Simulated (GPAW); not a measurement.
Runs of GPAW 26.7.0 on NiAu3. Symmetry: Pm-3m, No. 221, cubic system. The conventional cell has a = 4.028 Å, b = 4.028 Å, c = 4.028 Å, α = 90.00°, β = 90.00°, γ = 90.00°. Around Au (site symmetry 4/mmm) lie 8 Au at 2.85 Å and 4 Ni at 2.85 Å. Ni (site symmetry m-3m) is surrounded by 12 Au at 2.85 Å. The cell comes from a database or a generator and needn't be the stable form of this composition.

```tsv
task	level	potentials or basis	cell	k mesh	band path	band points	optimizer	fmax	max steps	gap on the mesh (eV)	pressure (GPa)	moment (μB)	relaxed volume (Å³/atom)
band structure	LDA	the program's PAW data sets (release 1.2.1) made for this functional, pw	as given	5 × 5 × 5	GXMGRX,MR	80	-	-	-	-	-11.5	0.00	-
relaxation of cell and atoms	PBEsol+D3(BJ)+ATM	PAW data sets generated in the run's folder for this functional, pw	relaxed	5 × 5 × 5	-	-	BFGS	0.02 eV/Å	60	none	-0.1	0.00	(a)
relaxation of cell and atoms	PBEsol	PAW data sets generated in the run's folder for this functional, pw	relaxed	5 × 5 × 5	-	-	BFGS	0.02 eV/Å	60	none	0.0	0.00	(b)
single point	PBEsol	PAW data sets generated in the run's folder for this functional, pw	as given	7 × 7 × 7	-	-	-	-	-	none	-6.8	0.00	-
relaxation of cell and atoms	PBEsol+D3(BJ)	PAW data sets generated in the run's folder for this functional, pw	relaxed	5 × 5 × 5	-	-	BFGS	0.02 eV/Å	60	none	-0.1	0.00	15.21
band structure	PBEsol	PAW data sets generated in the run's folder for this functional, pw	as given	5 × 5 × 5	GXMGRX,MR	80	-	-	-	-	-7.1	0.00	-
relaxation of cell and atoms	PBEsol+D3	PAW data sets generated in the run's folder for this functional, pw	relaxed	5 × 5 × 5	-	-	BFGS	0.02 eV/Å	60	none	0.0	0.00	15.30
```

Alike in all rows: spin collinear, ferromagnetic start; cutoff (eV) 600; smearing fermi-dirac 0.05 eV.

Estimate the missing entries.

(a) 15.33; (b) 15.64.

Caveats: with this Au data set, volumes or pressures lay over 1.5 % or 2 GPa off other programs in two to four cells of ten; the stock nickel data set gives pressures a few GPa off other programs; each step starts from the last one's moments, so a moment once lost doesn't come back (some runs); the real-space grid changes only in steps as the cell moves (some runs); pairwise dispersion overbinds metals, which lowers pressure and volume (some runs).

A k mesh can miss the band edges, and the runs leave out spin-orbit coupling on Au.

A gap of «none» marks a metal or a gap under the smearing width.

Not every run made on this cell is shown here.

Timing: 7 timed runs behind this (inputs of 4 atoms) took 2.5 to 5.4 min of wall time each (median 3 min), on one thread of Arm Neoverse V1 or Arm Neoverse V2. Among them: PBEsol single point, 2.5 min; PBEsol cell relaxation, 2.9 min; PBEsol+D3 cell relaxation, 3 min; PBEsol+D3(BJ) cell relaxation, 3 min; LDA band structure, 5.2 min; PBEsol band structure, 5.4 min. Each time covers all that its run computed. The hosts were shared with other jobs, which can slow a run.
